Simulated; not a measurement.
# TaH+ (quartet): PBE, BLYP, r2SCAN, B97M-V, PBE0, B3LYP, wB97M-V, B2PLYP over vertical gaps between states, def2-QZVPP

Aim: run TaH+ (quartet) with these functionals over vertical gaps between states, and hold them against the top wave-function level at the same points.

Program: an electronic-structure code, Gaussian basis. Level of theory: def2-QZVPP, all electrons in the functionals, frozen cores in the correlation of double hybrids and RPA. These are calculated values, not measurements.

To be run: PBE, BLYP, r2SCAN, B97M-V, PBE0, B3LYP, wB97M-V, B2PLYP, at charge 1, quartet; charge 1, doublet; charge 1, sextet.

## Step 1: The system

The geometry is a PBE0/def2-TZVP stationary point (not a proven minimum). No spin-orbit coupling is included. Elements past krypton take def2 core potentials.

2 atoms, charge 1, spin multiplicity 4.

Atoms are counted from 1 here; the program's logs count them from 0.

Bond lengths: Ta1–H2 1.734 Å.

No dispersion term is added; B97M-V, wB97M-V hold VV10 nonlocal correlation. B3LYP takes the VWN-RPA correlation.

The geometry shown and the zero of energy belong to the point charge 1, quartet. The yardstick, UCCSD(T), and other wave-function levels (R restricted, U unrestricted, valence and pair active spaces) come from earlier runs.

## Step 2: PBE, charge 1, quartet

Contents of in.yaml:

```yaml
crystal:
  periodic: [false, false, false]
  atoms:
    - {symbol: Ta, position_ang: [0.000000, 0.000000, 0.000000]}
    - {symbol: H, position_ang: [0.000000, 0.000000, 1.734000]}
basis:
  gaussian: {orbitals: "def2-QZVPP.json"}
total_charge: 1
magnetization: {spin_polarized: true, initial_magnetization: 3}
hamiltonian: {xc: {name: PBE}}
output: {orbitals: {seedname: orbitals}}
```

Run with:

```bash
$ dft run in.yaml --threads 2 --pin off --events-out ev --progress --plain --max-ram 16896MiB --backend cuda --devices 0, --max-vram 18GiB
```

Standard output:

```text
Functional definition: PBE
  name "PBE"
  cite "Perdew, Burke & Ernzerhof, Phys. Rev. Lett. 77, 3865 (1996) doi:10.1103/PhysRevLett.77.3865"
  parent pbe
  parameter kappa = 0.804
  parameter beta = 0.06672455060314922
  exchange = pbe_x(kappa = kappa, mu = beta*pi^2/3)
  correlation = pbe_c(beta = beta)
456 factors; their error is unknown
mean field evaluation 1: about -1552.4312 eV, gradient 2.4e1 eV
mean field evaluation 2: about -1549.3261 eV, gradient 3.3e1 eV
mean field evaluation 4: about -1556.0955 eV, gradient 3.9e0 eV
mean field evaluation 8: about -1556.1876 eV, gradient 7.3e-2 eV
mean field evaluation 16: about -1556.2754 eV, gradient 2.6e-1 eV
mean field evaluation 32: about -1556.3794 eV, gradient 1.8e-5 eV
mean field evaluation 64: about -1556.1867 eV, gradient 2.0e-1 eV
mean field evaluation 96: about -1556.1778 eV, gradient 7.5e-7 eV
mean field evaluation 128: about -1556.1876 eV, gradient 2.5e-6 eV
mean field evaluation 160: about -1556.2158 eV, gradient 5.7e-1 eV
mean field evaluation 192: about -1555.8894 eV, gradient 1.4e0 eV
mean field -1556.37943105 eV, -57.1958891393 hartree, gradient 3.2e-6 eV, S^2 3.756324; 12 other end points of the search recorded, 0 dependent functions left out
reference -1556.37946837 eV, -57.1958905106 hartree; 8, 5 occupied and 103, 106 virtual orbitals, 456 factors
Total energy: -1556.37946837 eV, -57.1958905106 hartree
```

Run time: 9 s. Hardware: 1 × H100 (card shared with other runs) with 2 threads of AMD EPYC 7R13, shared host; peak host memory 0.77 GiB.

From the report: ⟨S²⟩ of the determinant 3.756 (pure quartet: 3.75).

## Step 3: PBE, charge 1, doublet

Changes to in.yaml since step 2:

```diff
@@ -8,3 +8,3 @@
 total_charge: 1
-magnetization: {spin_polarized: true, initial_magnetization: 3}
+magnetization: {spin_polarized: true, initial_magnetization: 1}
 hamiltonian: {xc: {name: PBE}}
```

Same command.

Standard output (excerpt; [...] marks lines left out):

```text
Functional definition: PBE
  name "PBE"
  cite "Perdew, Burke & Ernzerhof, Phys. Rev. Lett. 77, 3865 (1996) doi:10.1103/PhysRevLett.77.3865"
  parent pbe
[...]
456 factors; their error is unknown
[...]
mean field -1555.98713237 eV, -57.1814724285 hartree, gradient 6.4e-6 eV, S^2 1.699915; 21 other end points of the search recorded, 0 dependent functions left out
reference -1555.98716643 eV, -57.1814736803 hartree; 7, 6 occupied and 104, 105 virtual orbitals, 456 factors
Total energy: -1555.98716643 eV, -57.1814736803 hartree
```

Wall time 8.5 s (1 × H100 (card shared with other runs) with 2 threads of AMD EPYC 7R13, shared host); peak host memory 0.78 GiB.

From the report: ⟨S²⟩ of the determinant 1.700 (pure doublet: 0.75). The determinant of PBE (⟨S²⟩ 1.70) is far from a pure spin state, so its energy mixes those of several spin states; that is harmless only where they are near-degenerate.

From charge 1, quartet: +37.9 kJ/mol.

## Step 4: PBE, charge 1, sextet

Changes to in.yaml since step 3:

```diff
@@ -8,3 +8,3 @@
 total_charge: 1
-magnetization: {spin_polarized: true, initial_magnetization: 1}
+magnetization: {spin_polarized: true, initial_magnetization: 5}
 hamiltonian: {xc: {name: PBE}}
```

Same command.

Standard output:

```text
Functional definition: PBE
  name "PBE"
  cite "Perdew, Burke & Ernzerhof, Phys. Rev. Lett. 77, 3865 (1996) doi:10.1103/PhysRevLett.77.3865"
  parent pbe
  parameter kappa = 0.804
  parameter beta = 0.06672455060314922
  exchange = pbe_x(kappa = kappa, mu = beta*pi^2/3)
  correlation = pbe_c(beta = beta)
456 factors; their error is unknown
mean field evaluation 1: about -1549.1198 eV, gradient 2.6e1 eV
mean field evaluation 2: about -1548.0658 eV, gradient 3.1e1 eV
mean field evaluation 4: about -1553.4414 eV, gradient 1.6e0 eV
mean field evaluation 8: about -1553.4530 eV, gradient 5.6e-3 eV
mean field evaluation 16: about -1552.2327 eV, gradient 5.8e0 eV
mean field evaluation 32: about -1552.5980 eV, gradient 1.9e0 eV
mean field evaluation 64: about -1553.4530 eV, gradient 2.0e-5 eV
mean field -1553.45296617 eV, -57.0883435386 hartree, gradient 2.0e-5 eV, S^2 8.750808; 8 other end points of the search recorded, 0 dependent functions left out
reference -1553.45300735 eV, -57.0883450517 hartree; 9, 4 occupied and 102, 107 virtual orbitals, 456 factors
Total energy: -1553.45300735 eV, -57.0883450517 hartree
```

Wall time 2.6 s (1 × H100 (card shared with other runs) with 2 threads of AMD EPYC 7R13, shared host); peak host memory 0.77 GiB.

From the report: ⟨S²⟩ of the determinant 8.751 (pure sextet: 8.75).

From charge 1, quartet: +282.4 kJ/mol.

## Step 5: BLYP, charge 1, quartet

Changes to in.yaml since step 4:

```diff
@@ -8,4 +8,3 @@
 total_charge: 1
-magnetization: {spin_polarized: true, initial_magnetization: 5}
-hamiltonian: {xc: {name: PBE}}
-output: {orbitals: {seedname: orbitals}}
+magnetization: {spin_polarized: true, initial_magnetization: 3}
+hamiltonian: {xc: {name: BLYP}}
```

Same command.

Standard output (excerpt; [...] marks lines left out):

```text
Functional definition: BLYP
  name "BLYP"
  cite "Becke, Phys. Rev. A 38, 3098 (1988) doi:10.1103/PhysRevA.38.3098"
  cite "Lee, Yang & Parr, Phys. Rev. B 37, 785 (1988) doi:10.1103/PhysRevB.37.785"
[...]
456 factors; their error is unknown
[...]
mean field -1555.37510204 eV, -57.1589807289 hartree, gradient 1.5e-5 eV, S^2 3.753922; 14 other end points of the search recorded, 0 dependent functions left out
reference -1555.37534307 eV, -57.1589895867 hartree; 8, 5 occupied and 103, 106 virtual orbitals, 456 factors
Total energy: -1555.37534307 eV, -57.1589895867 hartree
```

Run time: 9 s. Hardware: 1 × H100 (card shared with other runs) with 2 threads of AMD EPYC 7R13, shared host; peak host memory 0.77 GiB.

From the report: ⟨S²⟩ of the determinant 3.754 (pure quartet: 3.75).

## Step 6: BLYP, charge 1, doublet

Changes to in.yaml since step 5:

```diff
@@ -8,3 +8,3 @@
 total_charge: 1
-magnetization: {spin_polarized: true, initial_magnetization: 3}
+magnetization: {spin_polarized: true, initial_magnetization: 1}
 hamiltonian: {xc: {name: BLYP}}
```

The command is unchanged.

Standard output (excerpt; [...] marks lines left out):

```text
Functional definition: BLYP
  name "BLYP"
  cite "Becke, Phys. Rev. A 38, 3098 (1988) doi:10.1103/PhysRevA.38.3098"
  cite "Lee, Yang & Parr, Phys. Rev. B 37, 785 (1988) doi:10.1103/PhysRevB.37.785"
[...]
456 factors; their error is unknown
[...]
mean field -1555.10238187 eV, -57.1489584475 hartree, gradient 1.3e-5 eV, S^2 1.677359; 13 other end points of the search recorded, 0 dependent functions left out
reference -1555.10262105 eV, -57.1489672371 hartree; 7, 6 occupied and 104, 105 virtual orbitals, 456 factors
Total energy: -1555.10262105 eV, -57.1489672371 hartree
```

It took 6.5 s on 1 × H100 (card shared with other runs) with 2 threads of AMD EPYC 7R13, shared host; peak host memory 0.78 GiB.

From the report: ⟨S²⟩ of the determinant 1.677 (pure doublet: 0.75). The determinant of BLYP (⟨S²⟩ 1.68) is far from a pure spin state, so its energy mixes those of several spin states; that is harmless only where they are near-degenerate.

From charge 1, quartet: +26.3 kJ/mol.

## Step 7: BLYP, charge 1, sextet

Changes to in.yaml since step 6:

```diff
@@ -8,3 +8,3 @@
 total_charge: 1
-magnetization: {spin_polarized: true, initial_magnetization: 1}
+magnetization: {spin_polarized: true, initial_magnetization: 5}
 hamiltonian: {xc: {name: BLYP}}
```

Same command.

Standard output (excerpt; [...] marks lines left out):

```text
Functional definition: BLYP
  name "BLYP"
  cite "Becke, Phys. Rev. A 38, 3098 (1988) doi:10.1103/PhysRevA.38.3098"
  cite "Lee, Yang & Parr, Phys. Rev. B 37, 785 (1988) doi:10.1103/PhysRevB.37.785"
[...]
456 factors; their error is unknown
[...]
mean field -1552.04104920 eV, -57.0364565468 hartree, gradient 3.0e-5 eV, S^2 8.750418; 9 other end points of the search recorded, 0 dependent functions left out
reference -1552.04130709 eV, -57.0364660242 hartree; 9, 4 occupied and 102, 107 virtual orbitals, 456 factors
Total energy: -1552.04130709 eV, -57.0364660242 hartree
```

It took 3.4 s on 1 × H100 (card shared with other runs) with 2 threads of AMD EPYC 7R13, shared host; peak host memory 0.76 GiB.

From the report: ⟨S²⟩ of the determinant 8.750 (pure sextet: 8.75).

From charge 1, quartet: +321.7 kJ/mol.

## Step 8: r2SCAN, charge 1, quartet

Changes to in.yaml since step 7:

```diff
@@ -8,3 +8,3 @@
 total_charge: 1
-magnetization: {spin_polarized: true, initial_magnetization: 5}
-hamiltonian: {xc: {name: BLYP}}
+magnetization: {spin_polarized: true, initial_magnetization: 3}
+hamiltonian: {xc: {name: r2SCAN}}
```

The command is unchanged.

Standard output (excerpt; [...] marks lines left out):

```text
Functional definition: r2SCAN
  name "r2SCAN"
  cite "Furness, Kaplan, Ning, Perdew & Sun, J. Phys. Chem. Lett. 11, 8208 (2020) doi:10.1021/acs.jpclett.0c02405"
  cite "Furness, Kaplan, Ning, Perdew & Sun, J. Phys. Chem. Lett. 11, 9248 (2020) doi:10.1021/acs.jpclett.0c03077"
  parent r2scan
[...]
456 factors; their error is unknown
[...]
mean field -1556.69993746 eV, -57.2076675327 hartree, gradient 1.6e-5 eV, S^2 3.761642; 14 other end points of the search recorded, 0 dependent functions left out
reference -1556.69995031 eV, -57.2076680046 hartree; 8, 5 occupied and 103, 106 virtual orbitals, 456 factors
Total energy: -1556.69995031 eV, -57.2076680046 hartree
```

Wall time 10 s (1 × H100 (card shared with other runs) with 2 threads of AMD EPYC 7R13, shared host); peak host memory 0.8 GiB.

From the report: ⟨S²⟩ of the determinant 3.762 (pure quartet: 3.75).

## Step 9: r2SCAN, charge 1, doublet

Changes to in.yaml since step 8:

```diff
@@ -8,3 +8,3 @@
 total_charge: 1
-magnetization: {spin_polarized: true, initial_magnetization: 3}
+magnetization: {spin_polarized: true, initial_magnetization: 1}
 hamiltonian: {xc: {name: r2SCAN}}
```

Launched as before.

Standard output (excerpt; [...] marks lines left out):

```text
Functional definition: r2SCAN
  name "r2SCAN"
  cite "Furness, Kaplan, Ning, Perdew & Sun, J. Phys. Chem. Lett. 11, 8208 (2020) doi:10.1021/acs.jpclett.0c02405"
  cite "Furness, Kaplan, Ning, Perdew & Sun, J. Phys. Chem. Lett. 11, 9248 (2020) doi:10.1021/acs.jpclett.0c03077"
  parent r2scan
[...]
456 factors; their error is unknown
[...]
mean field -1556.21664597 eV, -57.1899068978 hartree, gradient 1.6e-5 eV, S^2 1.731233; 12 other end points of the search recorded, 0 dependent functions left out
reference -1556.21665835 eV, -57.1899073528 hartree; 7, 6 occupied and 104, 105 virtual orbitals, 456 factors
Total energy: -1556.21665835 eV, -57.1899073528 hartree
```

Wall time 8.5 s (1 × H100 (card shared with other runs) with 2 threads of AMD EPYC 7R13, shared host); peak host memory 0.81 GiB.

From the report: ⟨S²⟩ of the determinant 1.731 (pure doublet: 0.75). The determinant of r2SCAN (⟨S²⟩ 1.73) is far from a pure spin state, so its energy mixes those of several spin states; that is harmless only where they are near-degenerate.

From charge 1, quartet: +46.6 kJ/mol.

## Step 10: r2SCAN, charge 1, sextet

Changes to in.yaml since step 9:

```diff
@@ -8,3 +8,3 @@
 total_charge: 1
-magnetization: {spin_polarized: true, initial_magnetization: 1}
+magnetization: {spin_polarized: true, initial_magnetization: 5}
 hamiltonian: {xc: {name: r2SCAN}}
```

Same command.

Standard output:

```text
Functional definition: r2SCAN
  name "r2SCAN"
  cite "Furness, Kaplan, Ning, Perdew & Sun, J. Phys. Chem. Lett. 11, 8208 (2020) doi:10.1021/acs.jpclett.0c02405"
  cite "Furness, Kaplan, Ning, Perdew & Sun, J. Phys. Chem. Lett. 11, 9248 (2020) doi:10.1021/acs.jpclett.0c03077"
  parent r2scan
  parameter k0 = 0.174
  parameter k1 = 0.065
  parameter a1 = 4.9479
  exchange = r2scan_x(k0 = k0, k1 = k1, a1 = a1)
  correlation = r2scan_c
456 factors; their error is unknown
mean field evaluation 1: about -1549.8702 eV, gradient 2.4e1 eV
mean field evaluation 2: about -1550.4889 eV, gradient 2.6e1 eV
mean field evaluation 4: about -1553.8812 eV, gradient 1.2e0 eV
mean field evaluation 8: about -1553.8861 eV, gradient 1.2e-2 eV
mean field evaluation 16: about -1553.8861 eV, gradient 6.7e-6 eV
mean field evaluation 32: about -1553.8860 eV, gradient 1.2e-5 eV
mean field -1553.88609381 eV, -57.1042606859 hartree, gradient 3.9e-6 eV, S^2 8.752069; 7 other end points of the search recorded, 0 dependent functions left out
reference -1553.88610669 eV, -57.1042611590 hartree; 9, 4 occupied and 102, 107 virtual orbitals, 456 factors
Total energy: -1553.88610669 eV, -57.1042611590 hartree
```

Run time: 3.1 s. Hardware: 1 × H100 (card shared with other runs) with 2 threads of AMD EPYC 7R13, shared host; peak host memory 0.8 GiB.

From the report: ⟨S²⟩ of the determinant 8.752 (pure sextet: 8.75).

From charge 1, quartet: +271.5 kJ/mol.

## Step 11: B97M-V, charge 1, quartet

Changes to in.yaml since step 10:

```diff
@@ -8,3 +8,3 @@
 total_charge: 1
-magnetization: {spin_polarized: true, initial_magnetization: 5}
-hamiltonian: {xc: {name: r2SCAN}}
+magnetization: {spin_polarized: true, initial_magnetization: 3}
+hamiltonian: {xc: {name: B97M-V}}
```

The command is unchanged.

Standard output (excerpt; [...] marks lines left out):

```text
Functional definition: B97M-V
  name "B97M-V"
  cite "Mardirossian & Head-Gordon, J. Chem. Phys. 142, 074111 (2015) doi:10.1063/1.4907719"
  cite "Becke, J. Chem. Phys. 107, 8554 (1997) doi:10.1063/1.475007"
  cite "Vydrov & Van Voorhis, J. Chem. Phys. 133, 244103 (2010) doi:10.1063/1.3521275"
  # Of w^i u^j: cxij and so on, Table III.
[...]
  gx(w, u) = cx00 + cx01*u + cx02*u^2 + (cx10 + cx11*u)*w
  gss(w, u) = css00 + css02*u^2 + css10*w + (css32*w^3 + css42*w^4)*u^2
  gos(w, u) = cos00 + cos01*u + cos03*u^3 + cos10*w + cos32*w^3*u^2
[...]
      + integral(e_c_pw_mod_opposite_spin*gos(b97_w_opposite, b97_u_opposite)) + vv10(b, c)
456 factors; their error is unknown
[...]
mean field -1555.97282664 eV, -57.1809467027 hartree, gradient 5.3e-6 eV, S^2 3.763281; 26 other end points of the search recorded, 0 dependent functions left out
reference -1555.97288152 eV, -57.1809487197 hartree; 8, 5 occupied and 103, 106 virtual orbitals, 456 factors
Total energy: -1555.97288152 eV, -57.1809487197 hartree
```

Run time: 20 s. Hardware: 1 × H100 (card shared with other runs) with 2 threads of AMD EPYC 7R13, shared host; peak host memory 0.87 GiB.

From the report: ⟨S²⟩ of the determinant 3.763 (pure quartet: 3.75).

## Step 12: B97M-V, charge 1, doublet

Changes to in.yaml since step 11:

```diff
@@ -8,3 +8,3 @@
 total_charge: 1
-magnetization: {spin_polarized: true, initial_magnetization: 3}
+magnetization: {spin_polarized: true, initial_magnetization: 1}
 hamiltonian: {xc: {name: B97M-V}}
```

Launched as before.

Standard output (excerpt; [...] marks lines left out):

```text
Functional definition: B97M-V
  name "B97M-V"
  cite "Mardirossian & Head-Gordon, J. Chem. Phys. 142, 074111 (2015) doi:10.1063/1.4907719"
  cite "Becke, J. Chem. Phys. 107, 8554 (1997) doi:10.1063/1.475007"
  cite "Vydrov & Van Voorhis, J. Chem. Phys. 133, 244103 (2010) doi:10.1063/1.3521275"
  # Of w^i u^j: cxij and so on, Table III.
[...]
  gx(w, u) = cx00 + cx01*u + cx02*u^2 + (cx10 + cx11*u)*w
  gss(w, u) = css00 + css02*u^2 + css10*w + (css32*w^3 + css42*w^4)*u^2
  gos(w, u) = cos00 + cos01*u + cos03*u^3 + cos10*w + cos32*w^3*u^2
[...]
      + integral(e_c_pw_mod_opposite_spin*gos(b97_w_opposite, b97_u_opposite)) + vv10(b, c)
456 factors; their error is unknown
[...]
mean field -1555.36891310 eV, -57.1587532897 hartree, gradient 1.5e-5 eV, S^2 1.682687; 7 other end points of the search recorded, 0 dependent functions left out
reference -1555.36896315 eV, -57.1587551289 hartree; 7, 6 occupied and 104, 105 virtual orbitals, 456 factors
Total energy: -1555.36896315 eV, -57.1587551289 hartree
```

Wall time 20 s (1 × H100 (card shared with other runs) with 2 threads of AMD EPYC 7R13, shared host); peak host memory 0.87 GiB.

From the report: ⟨S²⟩ of the determinant 1.683 (pure doublet: 0.75). The determinant of B97M-V (⟨S²⟩ 1.68) is far from a pure spin state, so its energy mixes those of several spin states; that is harmless only where they are near-degenerate.

From charge 1, quartet: +58.3 kJ/mol.

## Step 13: B97M-V, charge 1, sextet

Changes to in.yaml since step 12:

```diff
@@ -8,3 +8,3 @@
 total_charge: 1
-magnetization: {spin_polarized: true, initial_magnetization: 1}
+magnetization: {spin_polarized: true, initial_magnetization: 5}
 hamiltonian: {xc: {name: B97M-V}}
```

The command is unchanged.

Standard output (excerpt; [...] marks lines left out):

```text
Functional definition: B97M-V
  name "B97M-V"
  cite "Mardirossian & Head-Gordon, J. Chem. Phys. 142, 074111 (2015) doi:10.1063/1.4907719"
  cite "Becke, J. Chem. Phys. 107, 8554 (1997) doi:10.1063/1.475007"
  cite "Vydrov & Van Voorhis, J. Chem. Phys. 133, 244103 (2010) doi:10.1063/1.3521275"
  # Of w^i u^j: cxij and so on, Table III.
[...]
  gx(w, u) = cx00 + cx01*u + cx02*u^2 + (cx10 + cx11*u)*w
  gss(w, u) = css00 + css02*u^2 + css10*w + (css32*w^3 + css42*w^4)*u^2
  gos(w, u) = cos00 + cos01*u + cos03*u^3 + cos10*w + cos32*w^3*u^2
[...]
      + integral(e_c_pw_mod_opposite_spin*gos(b97_w_opposite, b97_u_opposite)) + vv10(b, c)
456 factors; their error is unknown
[...]
mean field -1552.80864900 eV, -57.0646653192 hartree, gradient 3.6e-5 eV, S^2 8.751234; 10 other end points of the search recorded, 0 dependent functions left out
reference -1552.80871122 eV, -57.0646676056 hartree; 9, 4 occupied and 102, 107 virtual orbitals, 456 factors
Total energy: -1552.80871122 eV, -57.0646676056 hartree
```

It took 6.5 s on 1 × H100 (card shared with other runs) with 2 threads of AMD EPYC 7R13, shared host; peak host memory 0.87 GiB.

From the report: ⟨S²⟩ of the determinant 8.751 (pure sextet: 8.75).

From charge 1, quartet: +305.3 kJ/mol.

## Step 14: PBE0, charge 1, quartet

Changes to in.yaml since step 13:

```diff
@@ -8,3 +8,4 @@
 total_charge: 1
-magnetization: {spin_polarized: true, initial_magnetization: 5}
-hamiltonian: {xc: {name: B97M-V}}
+magnetization: {spin_polarized: true, initial_magnetization: 3}
+hamiltonian: {xc: {name: PBE0}}
+output: {orbitals: {seedname: orbitals}}
```

Launched as before.

Standard output (excerpt; [...] marks lines left out):

```text
Functional definition: PBE0
  name "PBE0"
  cite "Adamo & Barone, J. Chem. Phys. 110, 6158 (1999) doi:10.1063/1.478522"
  cite "Perdew, Burke & Ernzerhof, Phys. Rev. Lett. 77, 3865 (1996) doi:10.1103/PhysRevLett.77.3865"
  parent pbe
[...]
535 factors; their error is unknown
[...]
mean field -1555.52381203 eV, -57.1644457203 hartree, gradient 1.0e-5 eV, S^2 3.759128; 9 other end points of the search recorded, 0 dependent functions left out
reference -1555.52383966 eV, -57.1644467357 hartree; 8, 5 occupied and 103, 106 virtual orbitals, 535 factors
Total energy: -1555.52383966 eV, -57.1644467357 hartree
```

It took 9.5 s on 1 × H100 (card shared with other runs) with 2 threads of AMD EPYC 7R13, shared host; peak host memory 0.79 GiB.

From the report: ⟨S²⟩ of the determinant 3.759 (pure quartet: 3.75).

## Step 15: PBE0, charge 1, doublet

Changes to in.yaml since step 14:

```diff
@@ -8,3 +8,3 @@
 total_charge: 1
-magnetization: {spin_polarized: true, initial_magnetization: 3}
+magnetization: {spin_polarized: true, initial_magnetization: 1}
 hamiltonian: {xc: {name: PBE0}}
```

The command is unchanged.

Standard output (excerpt; [...] marks lines left out):

```text
Functional definition: PBE0
  name "PBE0"
  cite "Adamo & Barone, J. Chem. Phys. 110, 6158 (1999) doi:10.1063/1.478522"
  cite "Perdew, Burke & Ernzerhof, Phys. Rev. Lett. 77, 3865 (1996) doi:10.1103/PhysRevLett.77.3865"
  parent pbe
[...]
535 factors; their error is unknown
[...]
mean field -1555.06712588 eV, -57.1476628136 hartree, gradient 1.3e-5 eV, S^2 1.717789; 15 other end points of the search recorded, 0 dependent functions left out
reference -1555.06715104 eV, -57.1476637383 hartree; 7, 6 occupied and 104, 105 virtual orbitals, 535 factors
Total energy: -1555.06715104 eV, -57.1476637383 hartree
```

It took 17 s on 1 × H100 (card shared with other runs) with 2 threads of AMD EPYC 7R13, shared host; peak host memory 0.79 GiB.

From the report: ⟨S²⟩ of the determinant 1.718 (pure doublet: 0.75). The determinant of PBE0 (⟨S²⟩ 1.72) is far from a pure spin state, so its energy mixes those of several spin states; that is harmless only where they are near-degenerate.

From charge 1, quartet: +44.1 kJ/mol.

(Part 1 of 2 ends here.)
